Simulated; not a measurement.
**H₇N₂OScSi: single points with varied inputs**

How do the results and run time of H₇N₂OScSi respond when the settings are drawn wide?

Computed with an electronic-structure code, Gaussian basis. Level: the settings change from run to run.

**1. The molecule**

The structure was relaxed beforehand with PBE0-D4 in a triple-zeta def2 set.

SMILES `[NH2][Sc]([NH2])[O][SiH3]`, 12 atoms, charge 0, spin multiplicity 1.

Atoms are counted from 1 here; the program's logs count them from 0.

Bond lengths: N1–Sc2 1.986 Å, N1–H6 1.013 Å, N1–H7 1.012 Å, Sc2–N3 1.985 Å, Sc2–O4 1.906 Å, N3–H8 1.013 Å, N3–H9 1.012 Å, O4–Si5 1.623 Å, Si5–H10 1.491 Å, Si5–H11 1.491 Å, Si5–H12 1.491 Å. Angles: Sc2–N1–H6 126.1°, Sc2–N1–H7 126.9°, H6–N1–H7 107.0°, N1–Sc2–N3 118.7°, N1–Sc2–O4 120.8°, N3–Sc2–O4 120.6°, Sc2–N3–H8 126.2°, Sc2–N3–H9 126.7°, H8–N3–H9 107.0°, Sc2–O4–Si5 179.0°, O4–Si5–H10 110.9°, O4–Si5–H11 111.0°, O4–Si5–H12 110.8°, H10–Si5–H11 107.9°, H10–Si5–H12 108.1°, H11–Si5–H12 108.0°.

**2. r2SCAN50/aug-pcseg-2**

This run has D3(BJ) dispersion.

The input, in.yaml:

```yaml
crystal:
  periodic: [false, false, false]
  atoms:
    - {symbol: N, position_ang: [-1.018324, 1.783115, 1.499620]}
    - {symbol: Sc, position_ang: [-0.215631, 0.096695, 0.825144]}
    - {symbol: N, position_ang: [0.070818, -1.397956, 2.100264]}
    - {symbol: O, position_ang: [0.265479, -0.088510, -1.009944]}
    - {symbol: Si, position_ang: [0.676637, -0.274106, -2.569105]}
    - {symbol: H, position_ang: [-1.305662, 1.967014, 2.453280]}
    - {symbol: H, position_ang: [-1.219376, 2.617775, 0.963383]}
    - {symbol: H, position_ang: [-0.154640, -1.393977, 3.087640]}
    - {symbol: H, position_ang: [0.466823, -2.305586, 1.890180]}
    - {symbol: H, position_ang: [1.653052, 0.771040, -2.988586]}
    - {symbol: H, position_ang: [1.302151, -1.607093, -2.802193]}
    - {symbol: H, position_ang: [-0.521339, -0.168410, -3.449672]}
basis:
  gaussian: {orbitals: aug-pcseg-2}
hamiltonian: {xc: {name: r2SCAN50}, dispersion: d3bj}
```

Started as:

```
$ dft run in.yaml --threads 4 --pin off --events-out ev --progress --plain --max-ram 11315MiB
```

The log of the run:

```text
Warning: the engine holds no damping parameters fitted to this dispersion correction and functional, so the run takes those fitted to r2scan50 beside the three-body term, which d3bj leaves out (hamiltonian.dispersion, under Limitations)
Functional definition: r2SCAN50
  name "r2SCAN50"
  cite "Bursch, Neugebauer, Ehlert & Grimme, J. Chem. Phys. 156, 134105 (2022) doi:10.1063/5.0086040"
  cite "Furness, Kaplan, Ning, Perdew & Sun, J. Phys. Chem. Lett. 11, 8208 (2020) doi:10.1021/acs.jpclett.0c02405"
  cite "Furness, Kaplan, Ning, Perdew & Sun, J. Phys. Chem. Lett. 11, 9248 (2020) doi:10.1021/acs.jpclett.0c03077"
  parent r2scan
  parameter a = 0.5
  parameter k0 = 0.174
  parameter k1 = 0.065
  parameter a1 = 4.9479
  exchange = (1 - a)*r2scan_x(k0 = k0, k1 = k1, a1 = a1) + a*exact_x
  correlation = r2scan_c
2078 factors; their error is unknown
mean field evaluation 1: about -33702.9457 eV, gradient 9.4e1 eV
mean field evaluation 2: about -33687.7355 eV, gradient 1.3e2 eV
mean field evaluation 4: about -33719.1686 eV, gradient 3.6e0 eV
mean field evaluation 8: about -33719.1980 eV, gradient 3.4e-1 eV
mean field evaluation 16: about -33719.5959 eV, gradient 4.8e-4 eV
mean field -33719.59588032 eV, -1239.1722926387 hartree, gradient 4.1e-5 eV, S^2 0.000000; 0 other end points of the search recorded, 0 dependent functions left out
reference -33719.59589825 eV, -1239.1722932977 hartree; 32, 32 occupied and 398, 398 virtual orbitals, 2078 factors
Total energy: -33719.68574161 eV, -1239.1755949802 hartree
```

Run time: 15 s. Hardware: 4 threads of Intel Xeon Platinum 8259CL at 2.50GHz, shared host; peak memory 1.5 GiB.

**3. B2GP-PLYP/def2-SVPD**

in.yaml: that of step 2 with these lines changed.

```diff
@@ -16,3 +16,4 @@
 basis:
-  gaussian: {orbitals: aug-pcseg-2}
-hamiltonian: {xc: {name: r2SCAN50}, dispersion: d3bj}
+  gaussian: {orbitals: def2-SVPD}
+hamiltonian: {xc: {name: B2GP-PLYP}}
+output: {forces: true}
```

The command is unchanged.

The log of the run (excerpt; [...] marks lines left out):

```text
Functional definition: B2GP-PLYP
  name "B2GP-PLYP"
  cite "Karton, Tarnopolsky, Lamère, Schatz & Martin, J. Phys. Chem. A 112, 12868 (2008) doi:10.1021/jp801805p"
  cite "Becke, Phys. Rev. A 38, 3098 (1988) doi:10.1103/PhysRevA.38.3098"
  cite "Lee, Yang & Parr, Phys. Rev. B 37, 785 (1988) doi:10.1103/PhysRevB.37.785"
[...]
1762 factors; integrals over basis functions are off by at most 1.1e-3 eV
[...]
mean field -33687.57112287 eV, -1237.9954045097 hartree, gradient 2.4e-6 eV, S^2 0.000000; 0 other end points of the search recorded, 0 dependent functions left out
13 core orbitals not correlated: weight in the atoms' cores, before any rotation towards them, 1.000 or more for the frozen orbitals, at most 0.000 for the correlated occupied ones
reference -33687.57130166 eV, -1237.9954110799 hartree; 19, 19 occupied and 145, 145 virtual orbitals, 1762 factors
[...]
Atom 2 at     0.070818    -1.397956     2.100264 Å, force     0.012585    -0.054969     0.037086 eV/Å
Atom 3 at     0.265479    -0.088510    -1.009944 Å, force    -0.229655     0.103000     0.873092 eV/Å
Atom 4 at     0.676637    -0.274106    -2.569105 Å, force     0.321356    -0.141958    -1.218415 eV/Å
Atom 5 at    -1.305662     1.967014     2.453280 Å, force    -0.048901     0.039188     0.151953 eV/Å
Atom 6 at    -1.219376     2.617775     0.963383 Å, force    -0.034137     0.131890    -0.074759 eV/Å
Atom 7 at    -0.154640    -1.393977     3.087640 Å, force    -0.032784    -0.008114     0.161085 eV/Å
Atom 8 at     0.466823    -2.305586     1.890180 Å, force     0.059819    -0.142055    -0.023518 eV/Å
Atom 9 at     1.653052     0.771040    -2.988586 Å, force    -0.034070    -0.032565     0.020815 eV/Å
Atom 10 at     1.302151    -1.607093    -2.802193 Å, force    -0.022477     0.044212     0.015625 eV/Å
Atom 11 at    -0.521339    -0.168410    -3.449672 Å, force     0.037018    -0.001967     0.035767 eV/Å
Dipole moment:    -0.090803     0.036239     0.351016 e Å
```

Run time: 12 s. Hardware: 4 threads of Intel Xeon Platinum 8259CL at 2.50GHz, shared host; peak memory 0.68 GiB.

Largest force 1.268 eV/Å, dipole 1.75 D.

**4. HF/x2c-TZVPPall**

Set apart from the defaults: atoms shaken by 0.03 Å, finite nuclei.

The input, in.yaml:

```yaml
crystal:
  periodic: [false, false, false]
  atoms:
    - {symbol: N, position_ang: [-1.034219, 1.836744, 1.494166]}
    - {symbol: Sc, position_ang: [-0.170289, 0.056754, 0.852332]}
    - {symbol: N, position_ang: [0.104104, -1.438897, 2.128814]}
    - {symbol: O, position_ang: [0.275669, -0.082121, -0.981259]}
    - {symbol: Si, position_ang: [0.663623, -0.286169, -2.565101]}
    - {symbol: H, position_ang: [-1.322216, 1.945103, 2.458983]}
    - {symbol: H, position_ang: [-1.192732, 2.577000, 0.995009]}
    - {symbol: H, position_ang: [-0.151474, -1.390902, 3.069271]}
    - {symbol: H, position_ang: [0.477139, -2.267159, 1.893444]}
    - {symbol: H, position_ang: [1.654968, 0.758285, -2.985278]}
    - {symbol: H, position_ang: [1.266817, -1.642725, -2.846651]}
    - {symbol: H, position_ang: [-0.578973, -0.182629, -3.453971]}
basis:
  gaussian: {orbitals: x2c-TZVPPall, nuclear_model: gaussian}
hamiltonian: {xc: {name: HF}}
output: {forces: true}
```

The command is unchanged.

The log of the run (excerpt; [...] marks lines left out):

```text
Functional definition: HF
  name "HF"
  cite "Fock, Z. Phys. 61, 126 (1930) doi:10.1007/BF01340294"
  parent pbe
[...]
1987 factors; their error is unknown
[...]
mean field -33771.43489061 eV, -1241.0773411292 hartree, gradient 2.0e-5 eV, S^2 0.000000; 0 other end points of the search recorded, 0 dependent functions left out
[...]
reference -33771.43489061 eV, -1241.0773411292 hartree; 32, 32 occupied and 265, 265 virtual orbitals, 1987 factors
Total energy: -33771.43489061 eV, -1241.0773411292 hartree
Relativity: scalar
Atom 0 at    -1.034219     1.836744     1.494166 Å, force     1.489095    -6.131408     3.575279 eV/Å
Atom 1 at    -0.170289     0.056754     0.852332 Å, force    -0.690267     1.527670     0.283054 eV/Å
Atom 2 at     0.104104    -1.438897     2.128814 Å, force    -1.074872     3.035053    -0.308057 eV/Å
Atom 3 at     0.275669    -0.082121    -0.981259 Å, force     0.525856    -0.451462    -1.896322 eV/Å
Atom 4 at     0.663623    -0.286169    -2.565101 Å, force    -0.533822     0.047018     0.431195 eV/Å
Atom 5 at    -1.322216     1.945103     2.458983 Å, force     0.088659     0.309765    -0.806019 eV/Å
Atom 6 at    -1.192732     2.577000     0.995009 Å, force    -1.201257     5.014065    -2.937391 eV/Å
Atom 7 at    -0.151474    -1.390902     3.069271 Å, force    -0.140965    -0.350727     1.135127 eV/Å
Atom 8 at     0.477139    -2.267159     1.893444 Å, force     1.334058    -3.236480    -0.413413 eV/Å
Atom 9 at     1.654968     0.758285    -2.985278 Å, force    -0.317152    -0.311106     0.100431 eV/Å
Atom 10 at     1.266817    -1.642725    -2.846651 Å, force    -0.211573     0.532613     0.254650 eV/Å
Atom 11 at    -0.578973    -0.182629    -3.453971 Å, force     0.732239     0.014998     0.581466 eV/Å
Dipole moment:     0.005593    -0.095920     0.309849 e Å
```

Run time: 6 s. Hardware: 4 threads of Intel Xeon Platinum 8259CL at 2.50GHz, shared host; peak memory 1.1 GiB.

Largest force 7.252 eV/Å, dipole 1.56 D.

**5. SVWN5/def2-TZVPP**

Options: charge +1, multiplicity 2, atoms shaken by 0.08 Å.

The input, in.yaml:

```yaml
crystal:
  periodic: [false, false, false]
  atoms:
    - {symbol: N, position_ang: [-1.074232, 1.855831, 1.383477]}
    - {symbol: Sc, position_ang: [-0.234839, 0.044972, 0.753104]}
    - {symbol: N, position_ang: [0.054313, -1.417961, 2.082797]}
    - {symbol: O, position_ang: [0.209383, -0.076955, -1.044945]}
    - {symbol: Si, position_ang: [0.554566, -0.219884, -2.581898]}
    - {symbol: H, position_ang: [-1.243890, 1.991432, 2.438215]}
    - {symbol: H, position_ang: [-1.179869, 2.616277, 0.909478]}
    - {symbol: H, position_ang: [-0.236386, -1.478535, 3.178287]}
    - {symbol: H, position_ang: [0.426315, -2.169923, 2.012490]}
    - {symbol: H, position_ang: [1.711982, 0.678824, -3.015990]}
    - {symbol: H, position_ang: [1.353744, -1.618804, -2.854429]}
    - {symbol: H, position_ang: [-0.633401, -0.021423, -3.444991]}
basis:
  gaussian: {orbitals: def2-TZVPP}
total_charge: 1
magnetization: {spin_polarized: true, initial_magnetization: 1}
hamiltonian: {xc: {name: SVWN5}}
output: {forces: true}
```

Launched as before.

The log of the run (excerpt; [...] marks lines left out):

```text
Functional definition: SVWN5
  name "SVWN5"
  cite "Dirac, Proc. Camb. Phil. Soc. 26, 376 (1930) doi:10.1017/S0305004100016108"
  cite "Slater, Phys. Rev. 81, 385 (1951) doi:10.1103/PhysRev.81.385"
  cite "Vosko, Wilk & Nusair, Can. J. Phys. 58, 1200 (1980) doi:10.1139/p80-159"
[...]
1601 factors; their error is unknown
[...]
mean field -33591.67638648 eV, -1234.4713379472 hartree, gradient 2.1e-5 eV, S^2 0.755169; 3 other end points of the search recorded, 0 dependent functions left out
[...]
reference -33591.67644534 eV, -1234.4713401102 hartree; 32, 31 occupied and 265, 266 virtual orbitals, 1601 factors
Total energy: -33591.67644534 eV, -1234.4713401102 hartree
Atom 0 at    -1.074232     1.855831     1.383477 Å, force     1.192069    -7.342748     5.373386 eV/Å
Atom 1 at    -0.234839     0.044972     0.753104 Å, force    -0.492752     0.764881     0.486036 eV/Å
Atom 2 at     0.054313    -1.417961     2.082797 Å, force    -6.738189    11.989779     4.554100 eV/Å
Atom 3 at     0.209383    -0.076955    -1.044945 Å, force    -0.359368     0.137772     1.787152 eV/Å
Atom 4 at     0.554566    -0.219884    -2.581898 Å, force     1.689532    -1.320626    -2.334372 eV/Å
Atom 5 at    -1.243890     1.991432     2.438215 Å, force     0.123205     0.095274    -1.823697 eV/Å
Atom 6 at    -1.179869     2.616277     0.909478 Å, force    -1.005554     6.607241    -3.769247 eV/Å
Atom 7 at    -0.236386    -1.478535     3.178287 Å, force     0.495658     0.706096    -2.903729 eV/Å
Atom 8 at     0.426315    -2.169923     2.012490 Å, force     6.375687   -12.716310    -1.868038 eV/Å
Atom 9 at     1.711982     0.678824    -3.015990 Å, force    -0.286089     0.063063     0.229093 eV/Å
Atom 10 at     1.353744    -1.618804    -2.854429 Å, force    -0.899978     1.053828     0.270640 eV/Å
Atom 11 at    -0.633401    -0.021423    -3.444991 Å, force    -0.094221    -0.038250    -0.001323 eV/Å
Dipole moment:    -0.171677     0.116837     0.773882 e Å
```

It took 11 s on 4 threads of Intel Xeon Platinum 8259CL at 2.50GHz, shared host; peak memory 1 GiB.

Largest force 14.488 eV/Å, ⟨S²⟩ 0.755.

**6. BHLYP/cc-pVDZ**

Options: atoms shaken by 0.08 Å, high accuracy.

The input, in.yaml:

```yaml
crystal:
  periodic: [false, false, false]
  atoms:
    - {symbol: N, position_ang: [-0.914577, 1.712241, 1.528176]}
    - {symbol: Sc, position_ang: [-0.272308, 0.146316, 0.787428]}
    - {symbol: N, position_ang: [0.155310, -1.492595, 2.013660]}
    - {symbol: O, position_ang: [0.333326, 0.129072, -0.906765]}
    - {symbol: Si, position_ang: [0.662845, -0.219328, -2.565840]}
    - {symbol: H, position_ang: [-1.221489, 2.050711, 2.391412]}
    - {symbol: H, position_ang: [-1.109065, 2.600265, 0.989113]}
    - {symbol: H, position_ang: [-0.215156, -1.464809, 3.155434]}
    - {symbol: H, position_ang: [0.375332, -2.311949, 1.990467]}
    - {symbol: H, position_ang: [1.631619, 0.746482, -3.058567]}
    - {symbol: H, position_ang: [1.352127, -1.460152, -2.578641]}
    - {symbol: H, position_ang: [-0.547004, -0.121597, -3.406750]}
basis:
  gaussian: {orbitals: cc-pVDZ}
hamiltonian: {xc: {name: BHLYP}}
accuracy: high
output: {forces: true}
```

Launched as before.

The log of the run (excerpt; [...] marks lines left out):

```text
Functional definition: BHLYP
  name "BHLYP"
  cite "Becke, J. Chem. Phys. 98, 1372 (1993) doi:10.1063/1.464304"
  cite "Becke, Phys. Rev. A 38, 3098 (1988) doi:10.1103/PhysRevA.38.3098"
  cite "Lee, Yang & Parr, Phys. Rev. B 37, 785 (1988) doi:10.1103/PhysRevB.37.785"
[...]
3325 factors; integrals over basis functions are off by at most 3.9e-9 eV
[...]
mean field -33718.62922145 eV, -1239.1367685807 hartree, gradient 9.8e-8 eV, S^2 0.000000; 0 other end points of the search recorded, 0 dependent functions left out
[...]
reference -33718.62925856 eV, -1239.1367699445 hartree; 32, 32 occupied and 106, 106 virtual orbitals, 3325 factors
Total energy: -33718.62925856 eV, -1239.1367699445 hartree
Atom 0 at    -0.914577     1.712241     1.528176 Å, force    -1.398398     4.450127    -1.047356 eV/Å
Atom 1 at    -0.272308     0.146316     0.787428 Å, force     1.070262    -4.108585     1.973040 eV/Å
Atom 2 at     0.155310    -1.492595     2.013660 Å, force    -5.426888    13.336162     4.535700 eV/Å
Atom 3 at     0.333326     0.129072    -0.906765 Å, force     0.571395    -0.238028    -3.962014 eV/Å
Atom 4 at     0.662845    -0.219328    -2.565840 Å, force    -0.348855     1.364656     1.988342 eV/Å
Atom 5 at    -1.221489     2.050711     2.391412 Å, force    -0.450435     0.007437     2.169385 eV/Å
Atom 6 at    -1.109065     2.600265     0.989113 Å, force     0.547612    -1.442944     0.143967 eV/Å
Atom 7 at    -0.215156    -1.464809     3.155434 Å, force     1.311890     0.362891    -4.342712 eV/Å
Atom 8 at     0.375332    -2.311949     1.990467 Å, force     3.709172   -12.662792    -0.955559 eV/Å
Atom 9 at     1.631619     0.746482    -3.058567 Å, force     0.313033     0.579662    -0.277646 eV/Å
Atom 10 at     1.352127    -1.460152    -2.578641 Å, force     0.295782    -1.428047    -0.249641 eV/Å
Atom 11 at    -0.547004    -0.121597    -3.406750 Å, force    -0.194570    -0.220540     0.024494 eV/Å
Dipole moment:    -0.351360     0.171120    -0.060000 e Å
```

It took 16 s on 4 threads of Intel Xeon Platinum 8259CL at 2.50GHz, shared host; peak memory 0.8 GiB.

Largest force 15.096 eV/Å, dipole 1.90 D.

**7. B97M-V/aug-pcseg-2**

The input, in.yaml:

```yaml
crystal:
  periodic: [false, false, false]
  atoms:
    - {symbol: N, position_ang: [-1.018324, 1.783115, 1.499620]}
    - {symbol: Sc, position_ang: [-0.215631, 0.096695, 0.825144]}
    - {symbol: N, position_ang: [0.070818, -1.397956, 2.100264]}
    - {symbol: O, position_ang: [0.265479, -0.088510, -1.009944]}
    - {symbol: Si, position_ang: [0.676637, -0.274106, -2.569105]}
    - {symbol: H, position_ang: [-1.305662, 1.967014, 2.453280]}
    - {symbol: H, position_ang: [-1.219376, 2.617775, 0.963383]}
    - {symbol: H, position_ang: [-0.154640, -1.393977, 3.087640]}
    - {symbol: H, position_ang: [0.466823, -2.305586, 1.890180]}
    - {symbol: H, position_ang: [1.653052, 0.771040, -2.988586]}
    - {symbol: H, position_ang: [1.302151, -1.607093, -2.802193]}
    - {symbol: H, position_ang: [-0.521339, -0.168410, -3.449672]}
basis:
  gaussian: {orbitals: aug-pcseg-2}
hamiltonian: {xc: {name: B97M-V}}
```

Same command.

The log of the run (excerpt; [...] marks lines left out):

```text
Functional definition: B97M-V
  name "B97M-V"
  cite "Mardirossian & Head-Gordon, J. Chem. Phys. 142, 074111 (2015) doi:10.1063/1.4907719"
  cite "Becke, J. Chem. Phys. 107, 8554 (1997) doi:10.1063/1.475007"
  cite "Vydrov & Van Voorhis, J. Chem. Phys. 133, 244103 (2010) doi:10.1063/1.3521275"
  # Of w^i u^j: cxij and so on, Table III.
[...]
  gx(w, u) = cx00 + cx01*u + cx02*u^2 + (cx10 + cx11*u)*w
  gss(w, u) = css00 + css02*u^2 + css10*w + (css32*w^3 + css42*w^4)*u^2
  gos(w, u) = cos00 + cos01*u + cos03*u^3 + cos10*w + cos32*w^3*u^2
[...]
      + integral(e_c_pw_mod_opposite_spin*gos(b97_w_opposite, b97_u_opposite)) + vv10(b, c)
1799 factors; their error is unknown
[...]
mean field -33717.66804742 eV, -1239.1014460865 hartree, gradient 1.3e-5 eV, S^2 0.000000; 0 other end points of the search recorded, 0 dependent functions left out
reference -33717.66818552 eV, -1239.1014511615 hartree; 32, 32 occupied and 398, 398 virtual orbitals, 1799 factors
Total energy: -33717.66818552 eV, -1239.1014511615 hartree
```

It took 22 s on 4 threads of Intel Xeon Platinum 8259CL at 2.50GHz, shared host; peak memory 1.1 GiB.

**8. BLYP/aug-cc-pVDZ**

This run has atoms shaken by 0.03 Å, D3(BJ) with three-body dispersion.

The input, in.yaml:

```yaml
crystal:
  periodic: [false, false, false]
  atoms:
    - {symbol: N, position_ang: [-1.004743, 1.744314, 1.521686]}
    - {symbol: Sc, position_ang: [-0.187015, 0.064665, 0.858136]}
    - {symbol: N, position_ang: [0.005746, -1.398281, 2.099306]}
    - {symbol: O, position_ang: [0.242887, -0.099055, -0.986197]}
    - {symbol: Si, position_ang: [0.649049, -0.266578, -2.588666]}
    - {symbol: H, position_ang: [-1.353560, 1.944871, 2.451611]}
    - {symbol: H, position_ang: [-1.257816, 2.565333, 0.990211]}
    - {symbol: H, position_ang: [-0.125280, -1.348551, 3.081058]}
    - {symbol: H, position_ang: [0.462906, -2.395458, 1.864398]}
    - {symbol: H, position_ang: [1.693412, 0.706245, -3.022887]}
    - {symbol: H, position_ang: [1.243825, -1.614735, -2.814706]}
    - {symbol: H, position_ang: [-0.546095, -0.140144, -3.428175]}
basis:
  gaussian: {orbitals: aug-cc-pVDZ}
hamiltonian: {xc: {name: BLYP}, dispersion: d3bjatm}
```

Launched as before.

The log of the run:

```text
Functional definition: BLYP
  name "BLYP"
  cite "Becke, Phys. Rev. A 38, 3098 (1988) doi:10.1103/PhysRevA.38.3098"
  cite "Lee, Yang & Parr, Phys. Rev. B 37, 785 (1988) doi:10.1103/PhysRevB.37.785"
  parameter beta = 0.0042
  parameter a = 0.04918
  parameter b = 0.132
  parameter c = 0.2533
  parameter d = 0.349
  exchange = b88_x(beta = beta)
  correlation = lyp_c(a = a, b = b, c = c, d = d)
1925 factors; their error is unknown
mean field evaluation 1: about -33689.3590 eV, gradient 1.3e2 eV
mean field evaluation 2: about -33381.1314 eV, gradient 3.7e2 eV
mean field evaluation 4: about -33717.7939 eV, gradient 5.0e1 eV
mean field evaluation 8: about -33723.2616 eV, gradient 1.1e0 eV
mean field evaluation 16: about -33723.2045 eV, gradient 3.4e-4 eV
mean field -33723.20446168 eV, -1239.3049055577 hartree, gradient 4.6e-5 eV, S^2 0.000000; 0 other end points of the search recorded, 0 dependent functions left out
reference -33723.20500759 eV, -1239.3049256197 hartree; 32, 32 occupied and 186, 186 virtual orbitals, 1925 factors
Total energy: -33723.69814024 eV, -1239.3230479102 hartree
```

It took 3.4 s on 4 threads of Intel Xeon Platinum 8259CL at 2.50GHz, shared host; peak memory 0.4 GiB.

[end of part 1 of 2]
